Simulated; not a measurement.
# CuCl: stress in a strained cell

CuCl is deformed so: equal xx and yy strain of +1 %. What stress and forces result, by LAPW, PAW and all-electron datasets made for the crystal?

Program: an electronic-structure code. Level of theory: DFT LDA, scalar-relativistic. These are calculated values, not measurements.

**1. The system as given**

It takes space group F-43m (No. 216, cubic). Conventional cell: a = 5.420 Å, b = 5.420 Å, c = 5.420 Å, α = 90.00°, β = 90.00°, γ = 90.00°. Cu (site symmetry -43m) is surrounded by 4 Cl at 2.35 Å. Around Cl (site symmetry -43m) lie 4 Cu at 2.35 Å.

As a file:

```cif
data_structure
_symmetry_space_group_name_H-M 'F-43m'
_symmetry_Int_Tables_number 216
_cell_length_a 5.4202
_cell_length_b 5.4202
_cell_length_c 5.4202
_cell_angle_alpha 90.000
_cell_angle_beta 90.000
_cell_angle_gamma 90.000
_cell_volume 159.24
loop_
_atom_site_label
_atom_site_type_symbol
_atom_site_symmetry_multiplicity
_atom_site_Wyckoff_symbol
_atom_site_fract_x
_atom_site_fract_y
_atom_site_fract_z
_atom_site_occupancy
Cu1 Cu 4 a 0.00000 0.00000 0.00000 1
Cl1 Cl 4 c 0.25000 0.25000 0.25000 1
```

The file gives the conventional cell by its symmetry; the runs use the cell typed in the input.

Atoms are numbered in the order of the input: Cu1, Cl2.

**2. The deformed structure**

Space group F-43m before, I-4m2 after.

**3. LAPW, all electrons**

input.yaml reads:

```yaml
crystal:
  lattice:
    - [0.0, 2.737201, 2.7101]
    - [2.737201, 0.0, 2.7101]
    - [2.737201, 2.737201, 0.0]
  atoms:
    - { symbol: Cu, position: [0.0, 0.0, 0.0] }
    - { symbol: Cl, position: [0.75, 0.75, 0.75] }
kpoints:
  mp_grid: { grid: [13, 13, 13] }
  band_path:
    path:
      - [0.0, 0.0, 0.0]
      - [0.0, 0.5, 0.5]
      - [0.25, 0.75, 0.5]
      - [0.0, 0.5, 0.0]
      - [0.0, 0.0, 0.0]
      - [0.5, 0.5, 0.0]
      - [0.3775125, 0.6224875, 0.0]
      - [-0.3775125, 0.3775125, 0.0]
      - [0.0, 0.0, 0.0]
    npoints: 5
scf:
  occupations: { method: fermi_dirac, width: 0.05 }
hamiltonian:
  xc: lda
  pseudopotentials: { kind: all_electron, lapw: { basis_error: 0.00025 } }
output:
  forces: true
  stress: true
  eigenvalues: true
```

Launch:

```sh
dft run input.yaml --threads 1 --pin off --max-ram 3072MiB --backend cpu --events-out ev --progress --plain --runs-dir out
```

Log (excerpt; [...] marks lines left out):

```text
LAPW: plane waves up to 9.257 Å⁻¹, error target 2.5e-4 eV per atom; small_component_spin mean_spin; Cl in spheres of 1.061 Å, 15 of its electrons in bands, Dirac shells []; Cu in spheres of 1.302 Å, 19 of its electrons in bands, Dirac shells []
[...]
Pseudopotentials: kind: all_electron
Pseudopotential: Cu, LAPW, valence charge 19, Koelling and Harmon's equation, gaussian nucleus
Pseudopotential: Cl, LAPW, valence charge 15, Koelling and Harmon's equation, gaussian nucleus
Functional definition: SPW92
[...]
Crystal: 2 atoms, lattice volume = 40.610 Å³
Basis set: ecut = 326.49157979361945 eV, 535 PW (Γ), exchange–correlation at level 2
Bands: 21, of which v1, the nominal top of the filled ones, is band 17 counted from 1 (16 counted from 0)
Symmetry: 8 space group operations
Space group: I-4m2 (ITA 119), of the structure as read, at distance tolerance 3.4e-5 Å
k-points: 196 of 2197 (time reversal used)
[...]
SCF iter   1: F=—  HF=-57488.493464 eV  |F-HF|=—  |Δ(HF+E_count)|=         —  Δρ=2.23e-2  dr2=2.75e-1  ethr=8.05e-4  ⟨swp⟩=2.0  Hψ=28209  notcnv=0
[...]
the basis was enlarged: its passes take 2.1 MiB over the memory plan, 1 of 1 planned eigensolver slots
[...]
SCF iter   7: F=-57488.261957 eV  HF=-57488.261957 eV  |F-HF|=4.86e-8  |Δ(HF+E_count)|=   1.09e-6  Δρ=8.05e-6  dr2=2.10e-8  ethr=3.57e-9  ⟨swp⟩=2.1  Hψ=11774  notcnv=0
[...]
NSCF: frozen V_eff on 41 k-points
SCF converged after 7 iterations
Free energy (F): -57488.261957 eV
[...]
E sigma→0 (E₀):  -57488.261920 eV
Entropy (-TS):   -0.000074 eV (-0.037 meV/atom)
Fermi energy:    7.198400 eV
[...]
--- Forces (eV/Å), atoms counted from 1 ---
  atom   1  Cu     0.00000000     0.00000000    -0.00000000
  atom   2  Cl    -0.00000000     0.00000000    -0.00000000
[...]
--- Stress (GPa, compression-positive) ---
       -7.357532       0.000000      -0.000000
        0.000000      -7.357532       0.000000
       -0.000000       0.000000      -7.149830
  P = ⅓ Tr σ = -7.2883 GPa (-72.883 kbar)
--- Band table (eV; the first three rows and the last of 196) ---
  k-point 0: bands = ["-239.5011", "-179.3967", "-179.3967", "-179.3949", "-103.2735", "-61.1437", "-61.1422", "-61.1422", "-9.7658", "2.1924", "2.1924", "2.2080", "5.4566", "5.4690", "6.9261", "6.9261", "6.9383", "7.2857", "13.5257", "13.5257", "13.5415"]
[...]
```

Run time: 93 s. Hardware: 1 thread of Arm Neoverse V2, shared host; peak memory 0.67 GiB.

In short: pressure -7.29 GPa; gap 0.35 eV, direct at Γ.

**4. PAW on the default files**

input.yaml reads:

```yaml
crystal:
  lattice:
    - [0.0, 2.737201, 2.7101]
    - [2.737201, 0.0, 2.7101]
    - [2.737201, 2.737201, 0.0]
  atoms:
    - { symbol: Cu, position: [0.0, 0.0, 0.0] }
    - { symbol: Cl, position: [0.75, 0.75, 0.75] }
kpoints:
  mp_grid: { grid: [13, 13, 13] }
scf:
  occupations: { method: fermi_dirac, width: 0.05 }
hamiltonian:
  xc: lda
  pseudopotentials: { kind: paw }
output:
  forces: true
  stress: true
  eigenvalues: true
  efg: { contact_densities: true }
```

Launch:

```sh
dft run input.yaml --threads 1 --pin off --max-ram 3072MiB --backend cpu --events-out ev --progress --plain --runs-dir out
```

Log (excerpt; [...] marks lines left out):

```text
[...]
Pseudopotentials: kind: paw
Pseudopotential: Cu, paw, valence charge 19, recommended cutoff 420 eV (normal)
Pseudopotential: Cl, paw, valence charge 7, recommended cutoff 420 eV (normal)
[... 1 set-up line as earlier in the session ...]
[...]
Crystal: 2 atoms, lattice volume = 40.610 Å³
Basis set: ecut = 420 eV, 797 PW (Γ)
Bands: 17, of which v1, the nominal top of the filled ones, is band 13 counted from 1 (12 counted from 0)
[... 2 set-up lines as earlier in the session ...]
k-points: 196 of 2197 (time reversal used)
[...]
SCF iter   1: F=—  HF=-7600.443874 eV  |F-HF|=—  |Δ(HF+E_count)|=         —  Δρ=1.56e-2  dr2=5.55e-2  ethr=1.77e-3  ⟨swp⟩=5.5  Hψ=16956  notcnv=0
[...]
  atom   1  Cu     0.00000000     0.00000000     0.00000000
  atom   2  Cl     0.00000000    -0.00000000     0.00000000
[...]
--- Stress (GPa, compression-positive) ---
       -7.371032       0.000000       0.000000
        0.000000      -7.371032       0.000000
        0.000000       0.000000      -7.163055
  P = ⅓ Tr σ = -7.3017 GPa (-73.017 kbar)
--- PAW observables at the nuclei: V_zz in 10²¹ V/m², potentials from the cell's mean, atoms counted from 1 ---
  atom   1  Cu V_zz =    +0.091064   η = 0.0000   by run symmetry: allowed
            electrostatic potential = -3753.377095 V   contact ρ = 146753.724270 e/Å³
  atom   2  Cl V_zz =    -0.221806   η = 0.0000   by run symmetry: allowed
            electrostatic potential = -1774.199172 V   contact ρ = 23905.468536 e/Å³
--- Band table (eV; the first three rows and the last of 196) ---
  k-point 0: bands = ["-103.5941", "-61.4613", "-61.4597", "-61.4597", "-10.0933", "1.8738", "1.8738", "1.8894", "5.1397", "5.1520", "6.6092", "6.6092", "6.6214", "6.9632", "13.2038", "13.2038", "13.2195"]
[...]
```

Wall time 14 s (1 thread of Arm Neoverse V2, shared host); peak memory 0.44 GiB.

This run gives: pressure -7.30 GPa; gap on the k mesh 0.34 eV (an odd mesh misses the zone boundary); Vzz Cu1 0.09 (η = 0.00), Cl2 -0.22 (η = 0.00) (10²¹ V/m²).

**5. Datasets made for this crystal**

Edit input.yaml of step 4 so:

```diff
@@ -14,3 +14,3 @@
   xc: lda
-  pseudopotentials: { kind: paw }
+  pseudopotentials: { kind: all_electron, datasets: crystal }
 output:
```

Launch:

```sh
dft run input.yaml --threads 1 --pin off --max-ram 3072MiB --backend cpu --events-out ev --progress --plain --runs-dir out
```

Log (excerpt; [...] marks lines left out):

```text
[...]
[... 1 set-up line as earlier in the session ...]
Pseudopotential: Cu, paw, valence charge 19, recommended cutoff 280 eV (normal), Koelling and Harmon's equation, gaussian nucleus
Pseudopotential: Cl, paw, valence charge 7, recommended cutoff 280 eV (normal), Koelling and Harmon's equation, gaussian nucleus
[... 1 set-up line as earlier in the session ...]
[...]
Crystal: 2 atoms, lattice volume = 40.610 Å³
Basis set: ecut = 280 eV, 411 PW (Γ)
Bands: 13, of which v1, the nominal top of the filled ones, is band 9 counted from 1 (8 counted from 0)
[... 2 set-up lines as earlier in the session ...]
k-points: 196 of 2197 (time reversal used)
[...]
SCF iter   1: F=—  HF=-57488.509984 eV  |F-HF|=—  |Δ(HF+E_count)|=         —  Δρ=4.56e-2  dr2=9.10e-1  ethr=5.58e-3  ⟨swp⟩=3.0  Hψ=14651  notcnv=0
[...]
  atom   1  Cu     0.00000000     0.00000000     0.00000000
  atom   2  Cl     0.00000000     0.00000000     0.00000000
[...]
--- Stress (GPa, compression-positive) ---
       -7.359073       0.000000       0.000000
        0.000000      -7.359073       0.000000
        0.000000       0.000000      -7.151129
  P = ⅓ Tr σ = -7.2898 GPa (-72.898 kbar)
  It holds what live shells' own plane waves past their cutoff add
--- PAW observables at the nuclei: V_zz in 10²¹ V/m², potentials from the cell's mean, atoms counted from 1 ---
  atom   1  Cu V_zz =    +0.088531   η = 0.0000   by run symmetry: allowed
            electrostatic potential = -3750.338055 V   contact ρ = 146822.916106 e/Å³
  atom   2  Cl V_zz =    -0.226595   η = 0.0000   by run symmetry: allowed
            electrostatic potential = -1771.065974 V   contact ρ = 23929.866027 e/Å³
--- Band table (eV; the first three rows and the last of 196) ---
  k-point 0: bands = ["-9.7657", "2.1924", "2.1924", "2.2081", "5.4569", "5.4693", "6.9264", "6.9264", "6.9385", "7.2858", "13.5257"]
[...]
```

It took 39 s on 1 thread of Arm Neoverse V2, shared host; peak memory 0.88 GiB.

Result: pressure -7.29 GPa; gap on the k mesh 0.35 eV (an odd mesh misses the zone boundary); Vzz Cu1 0.09 (η = 0.00), Cl2 -0.23 (η = 0.00) (10²¹ V/m²).

**6. Side by side**

Stress (GPa, compression positive):

```csv
method,xx,yy,zz,yz,xz,xy
LAPW,-7.36,-7.36,-7.15,0.00,0.00,0.00
PAW,-7.37,-7.37,-7.16,0.00,0.00,0.00
crystal datasets,-7.36,-7.36,-7.15,0.00,0.00,0.00
```

| method | pressure (GPa) | gap on the k mesh (eV) | Vzz Cu1 (10²¹ V/m²) | Vzz Cl2 (10²¹ V/m²) | SCF cycles, all passes |
| --- | --- | --- | --- | --- | --- |
| LAPW | -7.29 | 0.35 | – | – | 7 |
| PAW | -7.30 | 0.34 | 0.09 | -0.22 | 7 |
| crystal datasets | -7.29 | 0.35 | 0.09 | -0.23 | 9 |

**7. Results**

| quantity | value |
| --- | --- |
| pressure | LAPW -7.29, PAW -7.30, crystal datasets -7.29 GPa |
| largest shear or deviatoric stress (LAPW) | 0.14 GPa |

The largest part of the stress beyond the pressure is 0.14 GPa in size, in the zz component; the atoms are carried along and not relaxed. No run of the undeformed cell stands beside it, so the pressure holds what the given cell had before the change. PAW: stress within 0.01 GPa of LAPW. Crystal datasets: stress within 0.01 GPa of LAPW.
